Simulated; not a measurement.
# SiO2: short molecular dynamics

Aim: for SiO2, run short molecular dynamics at set temperatures.

Method: DFT PBEsol, scalar-relativistic, plane waves, PAW.

## Step 1: The starting structure

It takes space group I-42d (No. 122, tetragonal). The conventional cell has a = 4.748 Å, b = 4.748 Å, c = 7.488 Å, α = 90.00°, β = 90.00°, γ = 90.00°. Around Si (site symmetry -4) lie 4 O at 1.62 Å. Around O (site symmetry 2) lie 2 Si at 1.62 Å.

Structure file:

```
Si O
1.0
    -2.37405    2.37405    3.74400
     2.37405   -2.37405    3.74400
     2.37405    2.37405   -3.74400
Si O
2 4
Direct
  0.00000 0.00000 0.00000
  0.75000 0.25000 0.50000
  0.99838 0.62500 0.87338
  0.37500 0.24838 0.37338
  0.75162 0.12500 0.12662
  0.87500 0.00162 0.62662
```

Source of the structure: the Crystallography Open Database.

## Step 2: A first look at the start

The input, input.yaml:

```yaml
crystal:
  lattice:
    - [-2.37405, 2.37405, 3.744]
    - [2.37405, -2.37405, 3.744]
    - [2.37405, 2.37405, -3.744]
  atoms:
    - { symbol: Si, position: [0.0, 0.0, 0.0] }
    - { symbol: Si, position: [0.75, 0.25, 0.5] }
    - { symbol: O, position: [0.99838, 0.625, 0.87338] }
    - { symbol: O, position: [0.375, 0.24838, 0.37338] }
    - { symbol: O, position: [0.75162, 0.125, 0.12662] }
    - { symbol: O, position: [0.875, 0.00162, 0.62662] }
basis:
  ecutwfc: 420
kpoints:
  mp_grid: { grid: [6, 6, 6] }
hamiltonian:
  xc: pbesol
scf:
  occupations: { method: gaussian, width: 0.1 }
output:
  forces: true
  stress: true
  eigenvalues: true
```

Launch:

```bash
dft run input.yaml --threads 4 --pin off --max-ram 5120MiB --backend cpu --events-out ev --progress --plain --runs-dir out
```

Log (excerpt; [...] marks lines left out):

```text
Warning: RAYON_NUM_THREADS=4 ignored (pool sized by the plan → 4); use --threads N
[...]
Pseudopotentials: kind: paw
Pseudopotential: Si, paw, valence charge 4, recommended cutoff 420 eV (normal), Si.paw
Pseudopotential: O, paw, valence charge 6, recommended cutoff 420 eV (normal), O.paw
Functional definition: PBEsol
[...]
Crystal: 6 atoms, lattice volume = 84.406 Å³
Basis set: ecut = 420 eV, 1637 PW (Γ), exchange–correlation on 72×72×72 points (8 copies of the dense FFT grid, shifted against one another)
Bands: 22, of which v1, the nominal top of the filled ones, is band 16 counted from 1 (15 counted from 0)
Symmetry: 8 space group operations
Space group: I-42d (ITA 122), of the structure as read, at distance tolerance 4.4e-5 Å
k-points: 30 of 216 (time reversal used)
[...]
SCF iter   1: F=—  HF=-3493.216086 eV  |F-HF|=—  |Δ(HF+E_count)|=         —  Δρ=1.06e-2  dr2=7.13e-2  ethr=1.77e-3  ⟨swp⟩=6.2  Hψ=3942  notcnv=0
[...]
SCF iter   6: F=-3493.197591 eV  HF=-3493.197591 eV  |F-HF|=7.84e-10  |Δ(HF+E_count)|=   5.18e-8  Δρ=1.65e-6  dr2=2.11e-9  ethr=3.13e-10  ⟨swp⟩=9.4  Hψ=3047  notcnv=0
[...]
SCF converged after 6 iterations
Free energy (F): -3493.197591 eV
[...]
E sigma→0 (E₀):  -3493.197591 eV
Fermi energy:    4.074831 eV
[...]
--- Forces (eV/Å), atoms counted from 1 ---
  atom   1  Si     0.00000000    -0.00000000     0.00000000
  atom   2  Si    -0.00000000     0.00000000     0.00000000
  atom   3  O     -0.00000000    -0.00632438     0.00000000
  atom   4  O     -0.00632438    -0.00000000     0.00000000
  atom   5  O     -0.00000000     0.00632438     0.00000000
  atom   6  O      0.00632438     0.00000000     0.00000000
[...]
--- Stress (GPa, compression-positive) ---
        1.759131       0.000000      -0.000000
        0.000000       1.759131       0.000000
       -0.000000       0.000000      -0.280880
  P = ⅓ Tr σ = 1.0791 GPa (10.791 kbar)
--- Band table (eV; the first three rows and the last of 30) ---
  k-point 0: bands = ["-17.9352", "-15.7868", "-15.7679", "-15.7679", "-7.7159", "-4.1862", "-4.1862", "-3.9154", "-1.3911", "-0.9369", "-0.2647", "-0.2647", "-0.2298", "0.0436", "1.0870", "1.0870", "7.0615", "9.6816", "12.3059", "12.3059", "12.4782"]
[...]
```

It took 1 s on 4 threads of Intel Xeon Platinum 8488C (Sapphire Rapids), shared host; peak memory 0.49 GiB.

The cell is taken as given, not relaxed at this level.

## Step 3: The perfect supercell on the trajectory's mesh

The input, input.yaml:

```yaml
crystal:
  lattice:
    - [-4.7481, 0.0, 0.0]
    - [0.0, 0.0, -7.488]
    - [2.37405, -7.12215, 3.744]
  atoms:
    - { symbol: Si, position: [0.6666666667, 0.6666666667, 0.3333333333] }
    - { symbol: Si, position: [0.3333333333, 0.3333333333, 0.6666666667] }
    - { symbol: Si, position: [0.0, 0.0, 0.0] }
    - { symbol: Si, position: [0.5, 0.25, 1.0] }
    - { symbol: Si, position: [0.1666666667, 0.9166666667, 0.3333333333] }
    - { symbol: Si, position: [0.8333333333, 0.5833333333, 0.6666666667] }
    - { symbol: O, position: [0.2088733333, 0.0838733333, 0.9177466667] }
    - { symbol: O, position: [0.87554, 0.75054, 0.25108] }
    - { symbol: O, position: [0.5422066667, 0.4172066667, 0.5844133333] }
    - { symbol: O, position: [0.4599533333, 0.4583333333, 0.1666666667] }
    - { symbol: O, position: [0.12662, 0.125, 0.5] }
    - { symbol: O, position: [0.7932866667, 0.7916666667, 0.8333333333] }
    - { symbol: O, position: [0.7911266667, 0.1661266667, 0.0822533333] }
    - { symbol: O, position: [0.4577933333, 0.8327933333, 0.4155866667] }
    - { symbol: O, position: [0.12446, 0.49946, 0.74892] }
    - { symbol: O, position: [0.5400466667, 0.2916666667, 0.8333333333] }
    - { symbol: O, position: [0.2067133333, 0.9583333333, 0.1666666667] }
    - { symbol: O, position: [0.87338, 0.625, 0.5] }
  symmetry: { detect: false }
basis:
  ecutwfc: 420
kpoints:
  mp_grid: { grid: [2, 2, 2], shift: [0.5, 0.5, 0.5] }
hamiltonian:
  xc: pbesol
scf:
  occupations: { method: gaussian, width: 0.1 }
output:
  forces: true
  stress: true
  eigenvalues: true
```

Launch:

```bash
dft run input.yaml --threads 4 --pin off --max-ram 5120MiB --backend cpu --events-out ev --progress --plain --runs-dir out
```

Log (excerpt; [...] marks lines left out):

```text
Warning: RAYON_NUM_THREADS=4 ignored (pool sized by the plan → 4); use --threads N
[...]
[... 4 set-up lines as earlier in the session ...]
[...]
Crystal: 18 atoms, lattice volume = 253.219 Å³
Basis set: ecut = 420 eV, 4893 PW (Γ), exchange–correlation on 64×108×120 points (8 copies of the dense FFT grid, shifted against one another)
Bands: 66, of which v1, the nominal top of the filled ones, is band 48 counted from 1 (47 counted from 0)
Symmetry: 1 space group operations
k-points: 4 of 8 (time reversal used)
[...]
SCF iter   1: F=—  HF=-10479.647326 eV  |F-HF|=—  |Δ(HF+E_count)|=         —  Δρ=1.06e-2  dr2=2.14e-1  ethr=1.77e-3  ⟨swp⟩=7.2  Hψ=1395  notcnv=0  defer=3
[...]
SCF iter   7: F=-10479.591715 eV  HF=-10479.591715 eV  |F-HF|=2.54e-8  |Δ(HF+E_count)|=   2.27e-8  Δρ=3.34e-6  dr2=2.55e-8  ethr=1.04e-10  ⟨swp⟩=3.0  Hψ=979  notcnv=0
[...]
SCF converged after 7 iterations
Free energy (F): -10479.591715 eV
[...]
E sigma→0 (E₀):  -10479.591715 eV
Fermi energy:    4.502177 eV
[...]
--- Forces (eV/Å), atoms counted from 1 ---
  atom   1  Si    -0.00000057    -0.00009680     0.00183074
  atom   2  Si    -0.00000803    -0.00008543     0.00184373
  atom   3  Si    -0.00000434    -0.00007525     0.00183354
  atom   4  Si     0.00000026    -0.00007060    -0.00183046
  atom   5  Si    -0.00000177    -0.00009287    -0.00183238
  atom   6  Si     0.00000470    -0.00008384    -0.00184280
  atom   7  O     -0.00000223    -0.00103005    -0.00000155
  atom   8  O      0.00000004    -0.00102434     0.00000038
[...]
--- Stress (GPa, compression-positive) ---
        1.759347      -0.000001      -0.000403
       -0.000001       1.769238       0.000013
       -0.000403       0.000013      -0.267323
  P = ⅓ Tr σ = 1.0871 GPa (10.871 kbar)
--- Band table (eV) ---
[...]
```

Wall time 1.4 s (4 threads of Intel Xeon Platinum 8488C (Sapphire Rapids), shared host); peak memory 0.71 GiB.

## Step 4: Molecular dynamics, 800 K

92 steps of 4 fs with a Langevin thermostat, velocities drawn for 800 K, at 1.02 times the reference volume.

Changes to input.yaml since step 3:

```diff
@@ -2,5 +2,5 @@
   lattice:
-    - [-4.7481, 0.0, 0.0]
-    - [0.0, 0.0, -7.488]
-    - [2.37405, -7.12215, 3.744]
+    - [-4.7795452873, 0.0, 0.0]
+    - [0.0, 0.0, -7.5375908492]
+    - [2.3897726436, -7.1693179309, 3.7687954246]
   atoms:
@@ -24,3 +24,2 @@
     - { symbol: O, position: [0.87338, 0.625, 0.5] }
-  symmetry: { detect: false }
 basis:
@@ -32,3 +31,5 @@
 scf:
-  occupations: { method: gaussian, width: 0.1 }
+  occupations: { method: fermi_dirac, width: 0.0689 }
+  lower_state_search: "off"
+  convergence: { dr2_threshold: 1.0e-07 }
 output:
@@ -36,2 +37,9 @@
   stress: true
-  eigenvalues: true
+md:
+  timestep: 4.0
+  n_steps: 92
+  ensemble: nvt_langevin
+  temperature: 800.0
+  initial_velocities: maxwell_boltzmann
+  seed: 23565
+  friction: 0.02
```

Launch:

```bash
dft run input.yaml --threads 4 --pin off --max-ram 5120MiB --backend cpu --events-out ev --progress --plain --runs-dir out
```

Log (excerpt; [...] marks lines left out):

```text
Warning: md: disabling space-group detection — thermal motion breaks the input geometry's symmetry, so no spatial operation reduces the k-mesh or symmetrises the density; time reversal is kept, so that k and −k are solved as one point where they differ and the mesh holds both, and exact [...]
Warning: output.stress: scf.convergence.dr2_threshold = 1e-7 eV (the SCF's general default) is looser than the 1.8e-9 eV advised for a printed stress (1e-10 eV for each atom of the cell: 18). What an SCF threshold leaves in a stress goes as its square root, and in the free energy as the [...]
Warning: RAYON_NUM_THREADS=4 ignored (pool sized by the plan → 4); use --threads N
[...]
[... 4 set-up lines as earlier in the session ...]
[...]
Crystal: 18 atoms, lattice volume = 258.284 Å³
Basis set: ecut = 420 eV, 5013 PW (Γ), exchange–correlation on 64×108×120 points (8 copies of the dense FFT grid, shifted against one another)
Bands: 66, of which v1, the nominal top of the filled ones, is band 48 counted from 1 (47 counted from 0)
[... 1 set-up line as earlier in the session ...]
k-points: 4 of 8 (time reversal used)
[...]
SCF iter   1: F=—  HF=-10479.631375 eV  |F-HF|=—  |Δ(HF+E_count)|=         —  Δρ=1.06e-2  dr2=2.18e-1  ethr=1.77e-3  ⟨swp⟩=6.2  Hψ=1331  notcnv=0  defer=20
[...]
md step     0: t =     0.00 fs  T =   755.6 K  F+E_penalty+E_count = -10479.57460705 eV  E_kin = 1.757936 eV  P_inst = -1.4268 GPa  (7 SCF iters)
[...]
md step     5: t =    20.00 fs  T =   430.3 K  F+E_penalty+E_count = -10478.54527045 eV  E_kin = 1.001153 eV  P_inst = -0.2139 GPa  (7 SCF iters)
[...]
md step    10: t =    40.00 fs  T =   391.9 K  F+E_penalty+E_count = -10478.06233111 eV  E_kin = 0.911804 eV  P_inst = -1.2767 GPa  (8 SCF iters)
[...]
md step    15: t =    60.00 fs  T =   622.6 K  F+E_penalty+E_count = -10478.57280238 eV  E_kin = 1.448620 eV  P_inst = 1.7047 GPa  (8 SCF iters)
[...]
md step    18: t =    72.00 fs  T =   483.6 K  F+E_penalty+E_count = -10478.27413469 eV  E_kin = 1.125089 eV  P_inst = 3.4000 GPa  (8 SCF iters)
md step    19: t =    76.00 fs  T =   575.3 K  F+E_penalty+E_count = -10478.14236377 eV  E_kin = 1.338606 eV  P_inst = 3.8509 GPa  (8 SCF iters)
```

## Step 5: More of the same log: dynamics (nvt_langevin) at 800 K, volume x 1.02

The log, continued (excerpt; [...] marks lines left out):

```text
md step    20: t =    80.00 fs  T =   558.4 K  F+E_penalty+E_count = -10478.12803449 eV  E_kin = 1.299293 eV  P_inst = 3.5009 GPa  (8 SCF iters)
[...]
md step    38: t =   152.00 fs  T =   648.1 K  F+E_penalty+E_count = -10477.74431568 eV  E_kin = 1.507981 eV  P_inst = 2.6686 GPa  (8 SCF iters)
[...]
md step    56: t =   224.00 fs  T =   616.9 K  F+E_penalty+E_count = -10478.09445316 eV  E_kin = 1.435426 eV  P_inst = 2.0774 GPa  (8 SCF iters)
[...]
md step    74: t =   296.00 fs  T =   541.9 K  F+E_penalty+E_count = -10477.73246573 eV  E_kin = 1.260822 eV  P_inst = -3.3384 GPa  (9 SCF iters)
[...]
md step    91: t =   364.00 fs  T =   750.1 K  F+E_penalty+E_count = -10476.88142162 eV  E_kin = 1.745252 eV  P_inst = 5.5135 GPa  (8 SCF iters)
[...]
md step    92: t =   368.00 fs  T =   760.4 K  F+E_penalty+E_count = -10477.16079452 eV  E_kin = 1.769205 eV  P_inst = 5.0336 GPa  (9 SCF iters)
SCF converged after 9 iterations
Free energy (F): -10477.160795 eV
[...]
E sigma→0 (E₀):  -10477.160795 eV
Fermi energy:    4.484731 eV
[...]
--- Forces (eV/Å), atoms counted from 1 ---
  atom   1  Si    -0.06266701     1.01354799     0.89178666
  atom   2  Si     1.74340270     2.79342582    -0.77707556
  atom   3  Si    -0.42930465     1.29979143    -0.97927455
  atom   4  Si     5.31770637     3.83699130    -3.35049968
  atom   5  Si    -0.90693253     2.24023568    -2.50359209
  atom   6  Si     0.11582215    -0.05987289     1.99015899
  atom   7  O     -1.67411457    -0.46115754     0.06942418
  atom   8  O      1.85717320    -0.33293865     0.13525574
[...]
--- Stress (GPa, compression-positive) ---
        6.491325       2.060418      -6.062086
        2.060417       3.568714      -2.087944
       -6.062095      -2.087945       2.845839
  P = ⅓ Tr σ = 4.3020 GPa (43.020 kbar)
--- MD trajectory: 92 steps, t = 0.0 → 368.0 fs ---
  final state: T = 760.4 K   F+E_penalty+E_count = -10477.16079452 eV   E_kin = 1.769205 eV
```

Wall time 1.7 min (4 threads of Intel Xeon Platinum 8488C (Sapphire Rapids), shared host); peak memory 0.77 GiB.

## Step 6: Along the run

One row in 5; energies are changes from the first frame, and the pressure holds the kinetic part:

| time (fs) | T (K) | potential (meV/atom) | pressure (GPa) |
| --- | --- | --- | --- |
| 0.0 | 756 | 0.0 | -1.4 |
| 20.0 | 430 | 57.2 | -0.2 |
| 40.0 | 392 | 84.0 | -1.3 |
| 60.0 | 623 | 55.7 | 1.7 |
| 80.0 | 558 | 80.4 | 3.5 |
| 100.0 | 544 | 88.3 | 1.9 |
| 120.0 | 527 | 100.2 | 0.6 |
| 140.0 | 607 | 107.4 | 2.5 |
| 160.0 | 820 | 77.0 | 2.0 |
| 180.0 | 962 | 72.4 | -0.5 |
| 200.0 | 675 | 71.9 | -1.0 |
| 220.0 | 546 | 88.4 | 1.3 |
| 240.0 | 584 | 74.4 | 4.2 |
| 260.0 | 842 | 72.9 | 4.9 |
| 280.0 | 703 | 94.5 | -0.3 |
| 300.0 | 733 | 92.9 | -3.3 |
| 320.0 | 872 | 83.3 | -0.4 |
| 340.0 | 942 | 93.2 | 2.8 |
| 360.0 | 824 | 130.5 | 5.3 |

Frames as positions (Å) and forces (eV/Å):

```xyz
18
Lattice="-4.780 0.000 0.000 0.000 0.000 -7.538 2.390 -7.169 3.769" Properties=species:S:1:pos:R:3:forces:R:3 pbc="T T T" time_fs=244.0 T_K=627
Si   -2.195   -2.126   -3.716    0.170   -2.569   -2.471
Si    0.076   -4.342    0.103   -1.342   -2.923    0.224
Si    0.168    0.306    0.099   -0.405   -0.744    0.364
Si    0.163   -6.914    1.968   -0.783    1.955   -1.386
Si    0.080   -2.136   -5.569    2.510    0.149    1.469
Si   -2.318   -4.541   -1.742    1.065    1.367   -2.519
O     1.276   -6.357    2.978    1.417   -0.335    0.393
O    -3.368   -1.673   -4.715   -0.044    0.319   -0.034
O    -1.296   -3.925   -0.674    1.147    0.340    0.365
O    -1.805   -0.872   -2.881    1.221    1.392    1.708
O     0.720   -3.169    0.928    0.314   -0.257   -0.374
O    -1.703   -5.735   -2.650    0.282   -0.207    0.247
O    -3.436   -0.259   -0.887   -1.152   -0.301    0.724
O    -0.882   -2.872   -4.523   -1.419    1.817   -0.116
O     1.168   -4.900   -0.942   -1.365   -0.700    0.258
O    -0.382   -5.629    1.073    0.709    0.305   -0.119
O    -0.344   -0.877   -6.415   -1.055    1.154   -1.153
O    -2.581   -3.455   -2.959   -1.270   -0.763    2.420
18
Lattice="-4.780 0.000 0.000 0.000 0.000 -7.538 2.390 -7.169 3.769" Properties=species:S:1:pos:R:3:forces:R:3 pbc="T T T" time_fs=368.0 T_K=760
Si   -2.174   -2.006   -3.807   -0.063    1.014    0.892
Si    0.025   -4.515    0.048    1.743    2.793   -0.777
Si    0.222    0.234    0.094   -0.429    1.300   -0.979
Si    0.192   -6.894    1.930    5.318    3.837   -3.350
Si    0.254   -2.168   -5.496   -0.907    2.240   -2.504
Si   -2.236   -4.374   -1.931    0.116   -0.060    1.990
O     1.616   -6.389    2.698   -1.674   -0.461    0.069
O    -3.509   -1.393   -4.542    1.857   -0.333    0.135
O    -1.250   -3.815   -0.641   -1.320   -0.703   -2.706
O    -1.580   -0.795   -2.848   -0.544   -1.728   -1.124
O     0.583   -3.369    1.106    1.530   -0.970   -0.828
O    -1.743   -5.731   -2.688    0.241    1.673    1.017
O    -3.224    0.045   -0.812   -3.762   -2.761    4.491
O    -0.990   -2.645   -4.675   -1.856   -0.159    1.151
O     1.167   -4.594   -1.135   -1.544   -1.515    1.326
O    -0.472   -5.635    1.023    0.672   -2.706    0.732
O    -0.309   -0.920   -6.491    0.217   -1.191    0.138
O    -2.741   -3.230   -2.954    0.405   -0.270    0.327
```

Pair distribution functions g(r) over the second half, up to half the cell's height:

```csv
r (Å),O-Si
1.35,0.0
1.45,0.1
1.55,7.6
1.65,16.6
1.75,1.6
1.85,0.0
1.95,0.0
2.05,0.0
2.15,0.0
```

## Step 7: Summary of results

| quantity | value |
| --- | --- |
| mean temperature, second half (800 K run) | 725 K, spread 128 K |
| mean pressure, second half (800 K run) | 1.4 GPa |
| mean potential energy above the perfect cell (800 K run) | 91 meV/atom |
| mean square move, first to last frame (800 K run) | O 0.07, Si 0.02 Å² |

In words: Over the second half of the 800 K run the temperature averages 725 K, with a standard deviation of 128 K. Among the stored frames no atom gets farther than 0.5 Å from its first place (drift of the whole removed), against a shortest distance of 1.63 Å, so within this short run the atoms stay near their sites. The time step is on the long side for these atoms. Runs this short are not equilibrated, so the means are rough.
